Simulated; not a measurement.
Geometry optimisation, DFT PBE, scalar-relativistic, plane waves, PAW.

input.yaml

```yaml
crystal:
  lattice:
    - [6.418043, 0.0, 0.0]
    - [0.0, 5.516919, 0.0]
    - [0.0, 0.0, 16.631824]
  atoms:
    - { symbol: Zr, position: [0.0, 0.74527, 0.1715223] }
    - { symbol: Zr, position: [0.25, 0.25473, 0.115824] }
    - { symbol: "N", position: [0.0, 0.0, 0.0601257] }
    - { symbol: "N", position: [0.0, 0.5, 0.0601257] }
    - { symbol: Zr, position: [0.25, 0.74527, 0.3386173] }
    - { symbol: Zr, position: [0.5, 0.25473, 0.282919] }
    - { symbol: "N", position: [0.25, 0.0, 0.2272207] }
    - { symbol: "N", position: [0.25, 0.5, 0.2272207] }
    - { symbol: Zr, position: [0.5, 0.74527, 0.1715223] }
    - { symbol: Zr, position: [0.75, 0.25473, 0.115824] }
    - { symbol: "N", position: [0.5, 0.0, 0.0601257] }
    - { symbol: "N", position: [0.5, 0.5, 0.0601257] }
    - { symbol: Zr, position: [0.75, 0.74527, 0.3386173] }
    - { symbol: Zr, position: [1.0, 0.25473, 0.282919] }
    - { symbol: "N", position: [0.75, 0.0, 0.2272207] }
    - { symbol: "N", position: [0.75, 0.5, 0.2272207] }
    - { symbol: P, position: [0.7471282, 0.7566074, 0.5129818] }
    - { symbol: H, position: [0.6248156, 0.5421245, 0.5257886] }
    - { symbol: H, position: [0.9679476, 0.740625, 0.5257886] }
    - { symbol: H, position: [0.6486214, 0.9870728, 0.5257886] }
basis:
  ecutwfc: 420.0
kpoints:
  mp_grid: { grid: [2, 3, 1] }
hamiltonian:
  xc: pbe
  pseudopotentials: { kind: paw, paw: { folder: soft_1 } }
scf:
  occupations: { method: gaussian, width: 0.05 }
  lower_state_search: "off"
relax:
  f_tol: 0.03
  max_steps: 60
  adjacent_minimum: "off"
  constraints: [{ sites: [2, 3, 10, 11] }]
output:
  write_density: true
  write_potential: true
  elf: true
  volumetric_format: npy
```

Command:

```bash
$ dft run input.yaml --threads 2 --pin off --max-ram 5120MiB --backend cpu --events-out ev --progress --plain --runs-dir out
```

**Question.** Where does it end, and by what steps?

**Answer.** It converged. Limits of this set-up: coarse k mesh, thin slab, slab without dipole correction, no dispersion correction for a molecule that may bind weakly, a typed lattice constant that wasn't relaxed here. After 24 steps the energy has fallen by 6.556 eV; H18 moved furthest, 2.36 Å. Joined: Zr5–P17 (4.31 → 2.82 Å), Zr5–H19 (3.60 → 2.16 Å).

```tsv
step	energy less start (eV)	largest force component (eV/Å)	accepted
0	0.0000	4.419	yes
1	-2.6913	2.949	yes
2	-4.9176	1.542	yes
3	-5.9125	0.739	yes
4	-5.9951	0.764	yes
5	-6.1069	0.109	yes
6	-6.1133	0.065	yes
7	-6.1212	0.082	yes
8	-6.1336	0.088	yes
9	-6.1517	0.073	yes
10	-6.1728	0.086	yes
11	-6.2035	0.080	yes
12	-6.2435	0.093	yes
13	-6.2947	0.109	yes
14	-6.3549	0.172	yes
15	-6.4189	0.251	yes
16	-6.4691	0.214	yes
17	-6.4694	0.635	yes
18	-6.5068	0.218	yes
19	-6.5286	0.242	yes
20	-6.5433	0.146	yes
21	-6.5497	0.102	yes
22	-6.5546	0.085	yes
23	-6.5558	0.039	yes
24	-6.5563	0.024	yes
```

```xyz
20
Lattice="6.4180 0.0000 0.0000 0.0000 5.5169 0.0000 0.0000 0.0000 16.6318" Properties=species:S:1:pos:R:3
Zr -0.001 4.102 2.431
Zr 1.612 1.429 1.266
N 0.000 0.000 1.000
N 0.000 2.758 1.000
Zr 1.555 3.816 5.252
Zr 3.215 1.214 4.207
N 1.624 -0.262 3.730
N 1.605 2.495 3.459
Zr 3.212 4.109 2.447
Zr 4.807 1.430 1.259
N 3.209 0.000 1.000
N 3.209 2.758 1.000
Zr 4.865 3.815 5.286
Zr 6.417 1.164 4.211
N 4.797 -0.260 3.744
N 4.815 2.493 3.465
P 6.285 3.748 7.513
H 6.331 2.684 8.469
H 7.794 3.726 7.404
H 6.338 4.814 8.467
```

Whether the end is a true minimum wasn't checked by a vibrational analysis.

Time of the run: 4.4 min on 2 threads of Arm Neoverse V2, on a shared host, peak memory 1 GiB.
